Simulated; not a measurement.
# CaAs2Pd2 (I4/mmm): SCF with some post-processing, by script

A script is to give an SCF with some post-processing; the system is CaAs2Pd2 (I4/mmm).

Program: the Python package of the program. Level of theory: DFT LDA, plane waves, PAW. These are calculated values, not measurements.

## (1) Starting point

Symmetry: I4/mmm, No. 139, tetragonal system. Conventional cell: a = 4.310 Å, b = 4.310 Å, c = 10.227 Å, α = 90.00°, β = 90.00°, γ = 90.00°. Around Ca (site symmetry 4/mmm) lie 8 As at 3.29 Å and 8 Pd at 3.34 Å. As (site symmetry 4mm) is surrounded by 1 As at 2.46 Å and 4 Pd at 2.53 Å and 4 Ca at 3.29 Å. Pd (site symmetry -4m2) has 4 As at 2.53 Å as nearest neighbours.

The script holds or builds the structure itself.

## (2) The script

The input, caas2pd2.py:

```python
'''Bonding analysis of CaAs2Pd2.'''

from collections import Counter
from pathlib import Path
import warnings

import dft as az
from ase import Atoms
import numpy as np
from pymatgen.core import Structure

warnings.simplefilter('ignore', az.DeckWarning)

atoms = Atoms(
    ['Ca', 'As', 'As', 'Pd', 'Pd'],
    scaled_positions=[
        (0.0, 0.0, 0.0),
        (0.379747, 0.379747, 0.0),
        (0.620253, 0.620253, 0.0),
        (0.75, 0.25, 0.5),
        (0.25, 0.75, 0.5),
    ],
    cell=[
        (-2.154895, 2.154895, 5.113363),
        (2.154895, -2.154895, 5.113363),
        (2.154895, 2.154895, -5.113363),
    ],
    pbc=True,
)
xtal = az.Crystal.from_ase(atoms)

setup = (
    xtal.calculation()
    .kpoints(8)
    .scf(tolerance=1e-10)
    .occupations('fermi_dirac', width=0.1)
    .functional('LDA')
    .stress()
    .populations()
    .density_of_states(energy_step=0.1, projected=True)
)
done = setup.run(threads=1, pin='off')
report = done.report

energy = report['free_energy_ev']
print('F of the CaAs2Pd2 cell: {:.6f} eV = {:.6f} Ry = {:.6f} Ha'.format(energy, energy / 13.605693, energy / 27.211386))
print('Fermi level {:.4f} eV, {} k-points, {} symmetry operations'.format(report['fermi_energy_ev'], report['n_kpoints'], report['n_symmetry_ops']))

final = Structure(done.lattice.cell_ang, [s.symbol for s in done.lattice.sites], [s.position_frac for s in done.lattice.sites])
# first shell of each atom, within 15 % of its shortest distance
shortest = {}
for site, neighbours in zip(final, final.get_all_neighbors(5.0)):
    for other in neighbours:
        pair = '-'.join(sorted((site.specie.symbol, other.specie.symbol)))
        shortest[pair] = min(shortest.get(pair, 9e9), other.nn_distance)
for pair, distance in sorted(shortest.items(), key=lambda item: item[1]):
    print(f'shortest {pair:6s} {distance:.4f} A')

# principal values and the von Mises stress of the deviator
principal = np.linalg.eigvalsh(np.array(report['stress_gpa']))
mises = np.sqrt(0.5 * sum((principal[i] - principal[i - 1]) ** 2 for i in range(3)))
print('principal stresses (GPa, compression positive):', np.round(principal, 3))
print(f'mean {principal.mean():.3f} GPa, von Mises {mises:.3f} GPa, PV = {principal.mean() * report["setup"]["cell_volume_ang3"] / 160.21766:.4f} eV')

files = Path(done.write_results('tables'))
print((files / 'populations.tsv').read_text())

# first and second moments of the projected d states
dos = done.density_of_states()
energy = np.asarray(dos.energies_ev) - dos.fermi_ev
window = (energy > -10) & (energy < 4)
for index, site in enumerate(done.projected_density_of_states().sites):
    for shell in site.shells:
        if shell.l == 2:
            g = sum(np.sum(part.g_bin_mean_per_ev, axis=0) for part in shell.curves)[window]
            if g.sum() > 1e-6:
                centre = (g * energy[window]).sum() / g.sum()
                width = np.sqrt((g * (energy[window] - centre) ** 2).sum() / g.sum())
                print(f'site {index} {site.species} {shell.label}: centre {centre:.3f} eV, rms width {width:.3f} eV')
```

## (3) The calls as engine input

The package turns the script's settings into the engine's input:

```yaml
crystal:
  lattice:
    - [-2.154895, 2.154895, 5.113363]
    - [2.154895, -2.154895, 5.113363]
    - [2.154895, 2.154895, -5.113363]
  atoms:
    - { symbol: Ca, position: [0.0, 0.0, 0.0] }
    - { symbol: As, position: [0.379747, 0.379747, 0.0] }
    - { symbol: As, position: [0.620253, 0.620253, 0.0] }
    - { symbol: Pd, position: [0.75, 0.25, 0.5] }
    - { symbol: Pd, position: [0.25, 0.75, 0.5] }
kpoints:
  mp_grid:
    grid: [8, 8, 8]
hamiltonian:
  xc: lda
scf:
  convergence:
    dr2_threshold: 1.0e-10
  occupations:
    method: fermi_dirac
    width: 0.1
output:
  populations: true
  dos:
    de: 0.1
    projected: true
  stress: true
```

## (4) Launch

Command:

```console
$ python caas2pd2.py
```

The program printed:

```text
F of the CaAs2Pd2 cell: -25012.991724 eV = -1838.421000 Ry = -919.210500 Ha
Fermi level 13.4523 eV, 59 k-points, 16 symmetry operations
shortest As-As  2.4596 A
shortest As-Pd  2.5307 A
shortest Pd-Pd  3.0475 A
shortest As-Ca  3.2863 A
shortest Ca-Pd  3.3437 A
shortest Ca-Ca  4.3098 A
principal stresses (GPa, compression positive): [-5.782 -5.782 -5.436]
mean -5.667 GPa, von Mises 0.346 GPa, PV = -3.3594 eV
# site	symbol	l	j	q
# orbitals = lowdin
# n_electrons = 76.000000
# spilling = 0.011913
0	Ca	0_3S	-	1.995093
0	Ca	0_4S	-	0.532005
0	Ca	1_3P	-	5.996110
1	As	0_4S	-	1.805021
1	As	1_4P	-	4.112225
1	As	2_3D	-	9.999516
2	As	0_4S	-	1.805021
2	As	1_4P	-	4.112225
2	As	2_3D	-	9.999516
3	Pd	0_4S	-	1.995659
3	Pd	1_4P	-	5.993847
3	Pd	2_4D	-	9.379423
4	Pd	0_4S	-	1.995659
4	Pd	1_4P	-	5.993847
4	Pd	2_4D	-	9.379423

site 1 As 3D: centre -2.730 eV, rms width 1.984 eV
site 2 As 3D: centre -2.730 eV, rms width 1.984 eV
site 3 Pd 4D: centre -2.945 eV, rms width 1.633 eV
site 4 Pd 4D: centre -2.945 eV, rms width 1.633 eV
```

It took 26 s on 1 thread of Arm Neoverse V1, shared host; peak memory 0.55 GiB.

## (5) What the engine kept of the run

From the engine's report, whether the script printed it or not:

| item | value |
| --- | --- |
| SCF cycles in all | 10 |
| k-points solved | 59 |
| plane waves | 1857 |
| bands | 46 |
| valence electrons | 76 |
| free energy (eV) | -25012.99172 |
| Fermi level (eV) | 13.452 |
| lowest empty less highest filled level on the mesh, by band count (eV) | -2.090 |
| pressure (GPa; positive when compressed) | -5.67 |

## (6) Density of states

From dos.tsv among the run's results, states per cell in windows of 2 eV from the Fermi level (on a coarse mesh the curve is spiky, and it ends where the bands solved end):

| from | to | states |
| --- | --- | --- |
| -10 | -8 | 0.00 |
| -8 | -6 | 0.47 |
| -6 | -4 | 9.13 |
| -4 | -2 | 12.49 |
| -2 | 0 | 5.82 |
| 0 | 2 | 3.59 |
| 2 | 4 | 7.52 |
| 4 | 6 | 4.99 |

## (7) Summary of results

| quantity | value |
| --- | --- |
| free energy | -25012.9917 eV (-5002.5983 eV/atom) |
| gap on the mesh | none |
| pressure | -5.67 GPa |

In words: Filled and empty levels meet on the mesh: no gap at this level. The pressure of -5.7 GPa means that the cell would shrink if relaxed at this level. Only differences from the Fermi energy are physical; the zero of the scale is a convention. Projections exist only for the shells that the potentials hold, some of them semicore, and samples at single energies can miss narrow peaks. The empty d shell of the heavier alkali and alkaline-earth atoms, which makes much of a conduction band, may have no channel. At these settings the cell as given stands under about -6 GPa, so it isn't at this functional's equilibrium volume. The structure comes from a database of computed cells and needn't be a stable or known phase. The computed bands are complete only to about 3.6 eV above the Fermi level; beyond that the density of states is undercounted. A band centre counts only the states inside the window taken.
